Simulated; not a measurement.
# C₂H₆Cl₃NSi: single points with varied inputs, part 2 of 2

Gaussian basis; the settings change from run to run. Earlier steps stand in the parts before.

**6. HF/aug-cc-pVDZ**

Options: charge -1, multiplicity 2.

The input, in.yaml:

```yaml
crystal:
  periodic: [false, false, false]
  atoms:
    - {symbol: C, position_ang: [-0.242250, -0.052207, 1.481581]}
    - {symbol: N, position_ang: [0.171922, 0.050735, 0.097202]}
    - {symbol: C, position_ang: [1.060332, -1.018569, -0.310423]}
    - {symbol: Si, position_ang: [-0.685532, 0.973020, -1.025670]}
    - {symbol: Cl, position_ang: [0.499956, 1.392261, -2.625691]}
    - {symbol: Cl, position_ang: [-1.303048, 2.710858, -0.165805]}
    - {symbol: Cl, position_ang: [-2.359864, 0.050550, -1.759463]}
    - {symbol: H, position_ang: [-0.790251, -0.983923, 1.671635]}
    - {symbol: H, position_ang: [0.637134, -0.035827, 2.134433]}
    - {symbol: H, position_ang: [-0.881890, 0.784921, 1.759876]}
    - {symbol: H, position_ang: [0.580948, -2.001209, -0.214944]}
    - {symbol: H, position_ang: [1.957764, -1.015571, 0.317584]}
    - {symbol: H, position_ang: [1.375381, -0.889739, -1.345615]}
basis:
  gaussian: {orbitals: aug-cc-pVDZ}
total_charge: -1
magnetization: {spin_polarized: true, initial_magnetization: 1}
hamiltonian: {xc: {name: HF}}
output: {forces: true}
```

The run is started by

```console
> dft run in.yaml --threads 4 --pin off --events-out ev --progress --plain --max-ram 11315MiB
```

The program printed, shortened:

```text
Functional definition: HF
  name "HF"
  cite "Fock, Z. Phys. 61, 126 (1930) doi:10.1007/BF01340294"
  parent pbe
[...]
2286 factors; integrals over basis functions are off by at most 7.5e-4 eV
[...]
mean field -49015.49497856 eV, -1801.2862165662 hartree, gradient 9.9e-6 eV, S^2 0.750190; 3 other end points of the search recorded, 0 dependent functions left out
[...]
reference -49015.49497856 eV, -1801.2862165662 hartree; 46, 45 occupied and 185, 186 virtual orbitals, 2286 factors
Total energy: -49015.49497856 eV, -1801.2862165662 hartree
Atom 0 at    -0.242250    -0.052207     1.481581 Å, force    -0.083141    -0.028463     0.491118 eV/Å
Atom 1 at     0.171922     0.050735     0.097202 Å, force    -0.056633     0.229348    -0.166938 eV/Å
Atom 2 at     1.060332    -1.018569    -0.310423 Å, force     0.344824    -0.345383    -0.097184 eV/Å
Atom 3 at    -0.685532     0.973020    -1.025670 Å, force     0.504397    -0.588631     0.686740 eV/Å
Atom 4 at     0.499956     1.392261    -2.625691 Å, force     0.334485     0.286500    -0.681206 eV/Å
Atom 5 at    -1.303048     2.710858    -0.165805 Å, force    -0.286771     0.740384     0.164969 eV/Å
Atom 6 at    -2.359864     0.050550    -1.759463 Å, force    -0.680484    -0.264048    -0.357389 eV/Å
Atom 7 at    -0.790251    -0.983923     1.671635 Å, force     0.111143     0.118242    -0.008338 eV/Å
Atom 8 at     0.637134    -0.035827     2.134433 Å, force    -0.183480    -0.049286    -0.088620 eV/Å
Atom 9 at    -0.881890     0.784921     1.759876 Å, force     0.062448    -0.104952     0.038345 eV/Å
Atom 10 at     0.580948    -2.001209    -0.214944 Å, force     0.090965     0.133239     0.019681 eV/Å
Atom 11 at     1.957764    -1.015571     0.317584 Å, force    -0.168964    -0.060112    -0.108514 eV/Å
Atom 12 at     1.375381    -0.889739    -1.345615 Å, force     0.011213    -0.066837     0.107335 eV/Å
Dipole moment:    -1.543010     1.679553    -2.032571 e Å
```

Run time: 38 s. Hardware: 4 threads of Arm Neoverse V2, shared host; peak memory 1.3 GiB.

Largest force 1.036 eV/Å, ⟨S²⟩ 0.750.

**7. wB97X/cc-pVTZ-DK**

Options: high accuracy.

Changes to in.yaml since step 6:

```diff
@@ -17,6 +17,4 @@
 basis:
-  gaussian: {orbitals: aug-cc-pVDZ}
-total_charge: -1
-magnetization: {spin_polarized: true, initial_magnetization: 1}
-hamiltonian: {xc: {name: HF}}
-output: {forces: true}
+  gaussian: {orbitals: cc-pVTZ-DK}
+hamiltonian: {xc: {name: wB97X}}
+accuracy: high
```

Same command.

The program printed, shortened:

```text
Functional definition: wB97X
  name "wB97X"
  cite "Chai & Head-Gordon, J. Chem. Phys. 128, 084106 (2008) doi:10.1063/1.2834918"
  cite "Becke, J. Chem. Phys. 107, 8554 (1997) doi:10.1063/1.475007"
[...]
  # The coefficients of nought are those of the uniform gas.
[...]
      + exact_x_lr(omega)
[...]
      + integral(e_c_pw_opposite_spin*poly(b97_u_opposite, 1, cos1, cos2, cos3, cos4))
5512 factors; integrals over basis functions are off by at most 1.4e-8 eV
658 factors; integrals over basis functions are off by at most 2.4e-9 eV
[...]
mean field -49248.87374799 eV, -1809.8627281532 hartree, gradient 5.9e-8 eV, S^2 0.000000; 0 other end points of the search recorded, 0 dependent functions left out
reference -49248.87374442 eV, -1809.8627280217 hartree; 45, 45 occupied and 265, 265 virtual orbitals, 5512 factors
Total energy: -49248.87374442 eV, -1809.8627280217 hartree
Relativity: scalar
```

It took 54 s on 4 threads of Arm Neoverse V2, shared host; peak memory 4.2 GiB.

**8. B3LYP/6-31G***

Options: density fitting with def2-universal-jkfit, a grid of angular degree 47, D3(BJ) with three-body dispersion.

Changes to in.yaml since step 7:

```diff
@@ -17,4 +17,3 @@
 basis:
-  gaussian: {orbitals: cc-pVTZ-DK}
-hamiltonian: {xc: {name: wB97X}}
-accuracy: high
+  gaussian: {orbitals: "6-31G*", fitting: {mean_field: def2-universal-jkfit}, final_grid: {core_spheres: 20, valence_spheres: 16, degree: 47}}
+hamiltonian: {xc: {name: B3LYP}, dispersion: d3bjatm}
```

Launched as before.

The program printed, shortened:

```text
Functional definition: B3LYP
  name "B3LYP"
  cite "Stephens, Devlin, Chabalowski & Frisch, J. Phys. Chem. 98, 11623 (1994) doi:10.1021/j100096a001"
  cite "Becke, Phys. Rev. A 38, 3098 (1988) doi:10.1103/PhysRevA.38.3098"
  cite "Lee, Yang & Parr, Phys. Rev. B 37, 785 (1988) doi:10.1103/PhysRevB.37.785"
  cite "Vosko, Wilk & Nusair, Can. J. Phys. 58, 1200 (1980) doi:10.1139/p80-159"
[...]
847 factors; integrals over basis functions are off by at most 7.8e-2 eV
[...]
mean field -49111.88692226 eV, -1804.8285551606 hartree, gradient 7.3e-5 eV, S^2 0.000000; 0 other end points of the search recorded, 0 dependent functions left out
reference -49111.88719872 eV, -1804.8285653202 hartree; 45, 45 occupied and 88, 88 virtual orbitals, 847 factors
Total energy: -49112.70651708 eV, -1804.8586747146 hartree
```

Run time: 2.2 s. Hardware: 4 threads of Arm Neoverse V2, shared host; peak memory 0.33 GiB.

**9. B2PLYP/6-31G***

Changes to in.yaml since step 8:

```diff
@@ -17,3 +17,3 @@
 basis:
-  gaussian: {orbitals: "6-31G*", fitting: {mean_field: def2-universal-jkfit}, final_grid: {core_spheres: 20, valence_spheres: 16, degree: 47}}
-hamiltonian: {xc: {name: B3LYP}, dispersion: d3bjatm}
+  gaussian: {orbitals: "6-31G*"}
+hamiltonian: {xc: {name: B2PLYP}}
```

The command is unchanged.

The program printed, shortened:

```text
Functional definition: B2PLYP
  name "B2PLYP"
  cite "Grimme, J. Chem. Phys. 124, 034108 (2006) doi:10.1063/1.2148954"
  cite "Becke, Phys. Rev. A 38, 3098 (1988) doi:10.1103/PhysRevA.38.3098"
  cite "Lee, Yang & Parr, Phys. Rev. B 37, 785 (1988) doi:10.1103/PhysRevB.37.785"
[...]
1276 factors; integrals over basis functions are off by at most 6.3e-4 eV
[...]
mean field -49082.29215771 eV, -1803.7409676232 hartree, gradient 3.4e-6 eV, S^2 0.000000; 0 other end points of the search recorded, 0 dependent functions left out
23 core orbitals not correlated: weight in the atoms' cores, before any rotation towards them, 1.000 or more for the frozen orbitals, at most 0.000 for the correlated occupied ones
reference -49082.29232597 eV, -1803.7409738068 hartree; 22, 22 occupied and 88, 88 virtual orbitals, 1276 factors
second order -29.63958127 eV of doubles, -0.00000000 eV of singles
Total energy: -49090.29501291 eV, -1804.0350671275 hartree
```

Run time: 2.7 s. Hardware: 4 threads of Arm Neoverse V2, shared host; peak memory 0.34 GiB.

**10. wB97X/def2-mTZVPP**

Set apart from the defaults: atoms shaken by 0.03 Å.

The input, in.yaml:

```yaml
crystal:
  periodic: [false, false, false]
  atoms:
    - {symbol: C, position_ang: [-0.199073, -0.091265, 1.477009]}
    - {symbol: N, position_ang: [0.157100, 0.011797, 0.090364]}
    - {symbol: C, position_ang: [1.070802, -1.035554, -0.265705]}
    - {symbol: Si, position_ang: [-0.691399, 0.955318, -1.018840]}
    - {symbol: Cl, position_ang: [0.531975, 1.348589, -2.647274]}
    - {symbol: Cl, position_ang: [-1.304377, 2.724148, -0.143007]}
    - {symbol: Cl, position_ang: [-2.395393, 0.048125, -1.743133]}
    - {symbol: H, position_ang: [-0.868807, -0.967751, 1.644894]}
    - {symbol: H, position_ang: [0.600179, 0.022660, 2.129807]}
    - {symbol: H, position_ang: [-0.866826, 0.802946, 1.728344]}
    - {symbol: H, position_ang: [0.619940, -1.989654, -0.160869]}
    - {symbol: H, position_ang: [1.921287, -1.029580, 0.322590]}
    - {symbol: H, position_ang: [1.357936, -0.882309, -1.387463]}
basis:
  gaussian: {orbitals: def2-mTZVPP}
hamiltonian: {xc: {name: wB97X}}
output: {forces: true}
```

Same command.

The program printed, shortened:

```text
Functional definition: wB97X
  name "wB97X"
  cite "Chai & Head-Gordon, J. Chem. Phys. 128, 084106 (2008) doi:10.1063/1.2834918"
  cite "Becke, J. Chem. Phys. 107, 8554 (1997) doi:10.1063/1.475007"
[...]
  # The coefficients of nought are those of the uniform gas.
[...]
      + exact_x_lr(omega)
[...]
      + integral(e_c_pw_opposite_spin*poly(b97_u_opposite, 1, cos1, cos2, cos3, cos4))
1823 factors; integrals over basis functions are off by at most 1.3e-3 eV
480 factors; integrals over basis functions are off by at most 4.4e-6 eV
[...]
mean field -49112.98173994 eV, -1804.8687889680 hartree, gradient 4.0e-5 eV, S^2 0.000000; 0 other end points of the search recorded, 0 dependent functions left out
[...]
reference -49112.98170647 eV, -1804.8687877382 hartree; 45, 45 occupied and 155, 155 virtual orbitals, 1823 factors
Total energy: -49112.98170647 eV, -1804.8687877382 hartree
[...]
Atom 3 at    -0.691399     0.955318    -1.018840 Å, force     0.145010     0.236406    -0.200762 eV/Å
Atom 4 at     0.531975     1.348589    -2.647274 Å, force    -0.417105    -0.040605     0.417867 eV/Å
Atom 5 at    -1.304377     2.724148    -0.143007 Å, force     0.167318    -0.386047    -0.254205 eV/Å
Atom 6 at    -2.395393     0.048125    -1.743133 Å, force     0.154757     0.115641     0.020851 eV/Å
Atom 7 at    -0.868807    -0.967751     1.644894 Å, force     0.862811     0.195616     0.266914 eV/Å
Atom 8 at     0.600179     0.022660     2.129807 Å, force     1.813958    -0.404391     1.171542 eV/Å
Atom 9 at    -0.866826     0.802946     1.728344 Å, force     0.744495    -1.094587    -0.186873 eV/Å
Atom 10 at     0.619940    -1.989654    -0.160869 Å, force    -0.619880    -1.209610    -0.001396 eV/Å
Atom 11 at     1.921287    -1.029580     0.322590 Å, force     1.997263     0.297852     1.246791 eV/Å
Atom 12 at     1.357936    -0.882309    -1.387463 Å, force    -0.205052    -0.558274     2.040444 eV/Å
Dipole moment:     0.256365    -0.345242     0.404657 e Å
```

It took 8.5 s on 4 threads of Arm Neoverse V2, shared host; peak memory 0.89 GiB.

Largest force 4.639 eV/Å, dipole 2.84 D.

**11. The runs in one table**

| level | charge | multiplicity | geometry | functions | energy (eV) | time |
| --- | --- | --- | --- | --- | --- | --- |
| B2GP-PLYP/def2-SVP | -1 | 2 | relaxed | 144 | -49066.218 | 25 s |
| B2PLYP/cc-pVDZ | -1 | 2 | shaken | 144 | -49088.113 | 36 s |
| SPW92/pcseg-2 | 1 | 2 | scaled | 310 | -49041.340 | 25 s |
| LC-wPBE/def2-SVP | -1 | 2 | relaxed | 144 | -49077.488 | 6.5 s |
| HF/aug-cc-pVDZ | -1 | 2 | relaxed | 231 | -49015.495 | 38 s |
| wB97X/cc-pVTZ-DK | 0 | 1 | relaxed | 310 | -49248.874 | 54 s |
| B3LYP/6-31G* | 0 | 1 | relaxed | 133 | -49112.707 | 2.2 s |
| B2PLYP/6-31G* | 0 | 1 | relaxed | 133 | -49090.295 | 2.7 s |
| wB97X/def2-mTZVPP | 0 | 1 | shaken | 200 | -49112.982 | 8.5 s |

**12. Results**

What follows sums up all 2 parts.

| quantity | value |
| --- | --- |
| runs | 9 |
| quickest | B3LYP/6-31G*, 2.2 s |
| slowest | wB97X/cc-pVTZ-DK, 54 s |
| spread of total energies, same state and geometry | 158.6 eV |

What this shows: wB97X/cc-pVTZ-DK took 25 times as long as B3LYP/6-31G*. The jobs differ in tasks and options as well as level. Total energies at one charge and spin differ by 159 eV between levels, so only differences within one level mean anything. Some of these runs are scalar-relativistic and others not, which shifts the totals of all-electron atoms past neon by eV; core potentials, where a basis has them, take the core out of the total altogether.
